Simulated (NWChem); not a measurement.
# RbNa (SMILES [Na][Rb]) at 4 levels

Aim: a comparison of 4 runs (HF/STO-3G, HF/3-21G, SVWN5/def2-TZVP, B3LYP/def2-SVPD) of RbNa. 

The results are computed with NWChem 7.3.0.

9 further runs of the same task are left out: 3 that didn't finish, 6 set aside as unsound or not needed. Runs told in other sessions of the task aren't counted.

**Experimental background.**

For ²³Na⁸⁷Rb in its X ¹Σ⁺ ground state, two-photon Raman (STIRAP) spectroscopy of ultracold molecules at 335.2 G gives binding energies of 149.20997 ± 0.00009 THz for v = 0, J = 0 and 146.03718 ± 0.00009 THz for v = 1, J = 0 [1]. Both are measured from separated Na and Rb atoms, each in F = 1, M_F = 1 at that field, and the wavelength meter sets the uncertainty [1]. Their difference puts the first vibrational interval at 3.17279 THz.

Microwave and Raman spectra of the same species give a v = 0 rotational constant of 2.0896628 ± 0.0000004 GHz [1]. The hyperfine fit yields nuclear quadrupole couplings (eqQ) of −3.048 ± 0.013 MHz for ⁸⁷Rb and −0.139 ± 0.040 MHz for ²³Na, and a scalar nuclear spin–spin coupling c₄ of 6.56 ± 0.23 kHz, with the very small constants c_Na, c_Rb and c₃ held at literature values [1]. A static calculation at the potential minimum should give a well depth larger than the v = 0 binding energy by the zero-point energy, roughly 1.6 THz, and a rotational constant slightly above the v = 0 value.

Sources

[1] "High-resolution Internal State Control of Ultracold $^{23}$Na$^{87}$Rb Molecules" (2018, arXiv:1801.00108)

This is context; the session makes no direct comparison.

## Step 1: Starting point

RbNa has 2 atoms, charge 0, and is taken as a singlet. As SMILES, `[Na][Rb]`. Geometry: relaxed at PBE0-D4/def2-TZVP.

Bond lengths: Na1–Rb2 3.700 Å.

## Step 2: Energy and gradient at HF/STO-3G (run 1)

run.xyz

```xyz
2

Na     0.000000     0.000000    -0.211020
Rb     0.000000     0.000000     3.489100
```

run.nw

```
start run
memory total 2200 mb

geometry noautosym nocenter noautoz
  load run.xyz
end

basis spherical bse
  Na library STO-3G
  Rb library STO-3G
end

scf
  thresh 1e-08
  maxiter 80
  noprint "final vectors analysis"
end

task scf gradient
```

Started as:

```bash
$ nwchem run.nw > run.out
```

Log:

```text
[...]
  functions       =    31
[...]
  wavefunction    = RHF
[...]
         Total SCF energy =  -3067.282817948018
      One-electron energy =  -4398.633242457684
      Two-electron energy =   1273.142814934063
 Nuclear repulsion energy =     58.207609575602
        Time for solution =      0.8s
[...]
                         RHF ENERGY GRADIENTS
    atom               coordinates                        gradient
                 x          y          z           x          y          z
   1 Na      0.000000   0.000000  -0.398770   -0.000000  -0.000000  -0.052977
   2 Rb      0.000000   0.000000   6.593443    0.000000   0.000000   0.052977
[...]
```

Run time: 1.7 s. Hardware: 1 thread of Intel Xeon 6975P-C (Granite Rapids), shared host; peak memory 0.1 GiB.

## Step 3: Energy and forces at HF/3-21G (run 2)

geom.xyz

```xyz
2

Na     0.000000     0.000000    -0.211020
Rb     0.000000     0.000000     3.489100
```

geom.nw

```
start geom
memory total 2200 mb
geometry noautosym nocenter noautoz
   load format xyz geom.xyz
end
basis spherical bse
   * library 3-21G
end
scf
   thresh 1e-08
   maxiter 80
   print low
end
task scf gradient
```

Started as:

```bash
$ nwchem geom.nw > geom.out
```

Log:

```text
[...]
  functions       =    39
[...]
  wavefunction    = RHF
[...]
         Total SCF energy =  -3085.554725984924
      One-electron energy =  -4408.489319011659
      Two-electron energy =   1264.726983451133
 Nuclear repulsion energy =     58.207609575602
        Time for solution =      1.0s
[...]
                         RHF ENERGY GRADIENTS
    atom               coordinates                        gradient
                 x          y          z           x          y          z
   1 Na      0.000000   0.000000  -0.398770   -0.000000  -0.000000   0.002746
   2 Rb      0.000000   0.000000   6.593443    0.000000   0.000000  -0.002746
 Task  times  cpu:        1.5s     wall:        1.5s
 Total times  cpu:        1.5s     wall:        1.5s
```

Run time: 2 s. Hardware: 1 thread of Intel Xeon 6975P-C (Granite Rapids), shared host; peak memory 0.1 GiB.

Run 3 isn't shown in full; the table further down has it.

## Step 4: Energy and forces at B3LYP/def2-SVPD (core potential) (run 4)

mol.nw

```
start mol
title "NaRb B3LYP"
memory 2200 mb

geometry units angstroms noautosym nocenter noautoz
  Na    0.000000    0.000000   -0.211020
  Rb    0.000000    0.000000    3.489100
end

basis "ao basis" spherical bse
  Na library def2-SVPD
  Rb library def2-SVPD
end

ecp bse
  Rb library def2-SVPD
end

dft
  xc b3lyp
  grid xfine
  convergence energy 1e-08
  maxiter 100
  mulliken
end

task dft gradient
```

Started as:

```bash
$ nwchem mol.nw > mol.out
```

Log:

```text
[...]
          Wavefunction type:  closed shell.
          No. of atoms     :     2
          No. of electrons :    20
[...]
          Charge           :     0
          Spin multiplicity:     1
[...]
          AO basis - number of functions:    45
[...]
              XC Information
              --------------
                         B3LYP Method XC Potential
                     Hartree-Fock (Exact) Exchange  0.200
                        Slater Exchange Functional  0.800 local
                    Becke 1988 Exchange Functional  0.720 non-local
              Lee-Yang-Parr Correlation Functional  0.810
                  VWN I RPA Correlation Functional  0.190 local
[...]
 d= 0,ls=0.0,diis     1   -186.3455807687 -2.01D+02  2.24D-02  2.38D-02     0.5
[...]
 d= 0,ls=0.0,diis     8   -186.3516754665 -7.02D-10  4.96D-07  2.79D-12     3.0
         Total DFT energy =     -186.351675466462
      One electron energy =     -295.927542457290
           Coulomb energy =      113.567786783227
    Exchange-Corr. energy =      -18.150527527005
 Nuclear repulsion energy =       14.158607734606
[...]
      Total Density - Mulliken Population Analysis
     ---------------------------------------------
    Atom       Charge   Shell Charges
 -----------   ------   -------------------------------------------------------
    1 Na  11    10.77   2.00  1.99  0.79  0.02  5.98  0.06 -0.06  0.00
    2 Rb   9     9.23   0.77  0.56  0.66  0.79  0.30  5.14  0.85  0.12 -0.00  0.00  0.03
[...]
  wavefunction    = closed shell
                         DFT ENERGY GRADIENTS
    atom               coordinates                        gradient
                 x          y          z           x          y          z
   1 Na      0.000000   0.000000  -0.398770   -0.000000   0.000000  -0.000368
   2 Rb      0.000000   0.000000   6.593443    0.000000  -0.000000   0.000368
[...]
```

Run time: 4.2 s. Hardware: 1 thread of Intel Xeon 6975P-C (Granite Rapids), shared host; peak memory 0.12 GiB.

## Step 5: All runs side by side

| run | level | iteration cap | module | energy (Eh) | largest force (eV/Å) | wall time |
| --- | --- | --- | --- | --- | --- | --- |
| 1 | HF/STO-3G | 80 | scf | -3067.282818 | 2.724 | 1.7 s |
| 2 | HF/3-21G | 80 | scf | -3085.554726 | 0.141 | 2 s |
| 3 | SVWN5/def2-TZVP (core potential) | 100 | dft | -185.448652 | 0.097 | 4.5 s |
| 4 | B3LYP/def2-SVPD (core potential) | 100 | dft | -186.351675 | 0.019 | 4.2 s |

## Step 6: Results

| quantity | value |
| --- | --- |
| run 4: total energy | -186.35168 Eh |
| run 4: dipole moment | 2.95 D |
| run 4: HOMO energy | -3.08 eV |
| run 4: LUMO energy | -1.44 eV |
| run 4: HOMO–LUMO gap | 1.64 eV |
| run 4: largest force on an atom | 0.019 eV/Å |

**Reading.** Totals of different functionals can't be ranked against each other. Some runs of one species differ in core potentials or relativity; totals across that change don't compare. In run 1 the basis is minimal, so the values are rough. In runs 1, 2 relativity is left out where basis or elements ask for it. All runs together took 12 s, the longest 4.5 s.
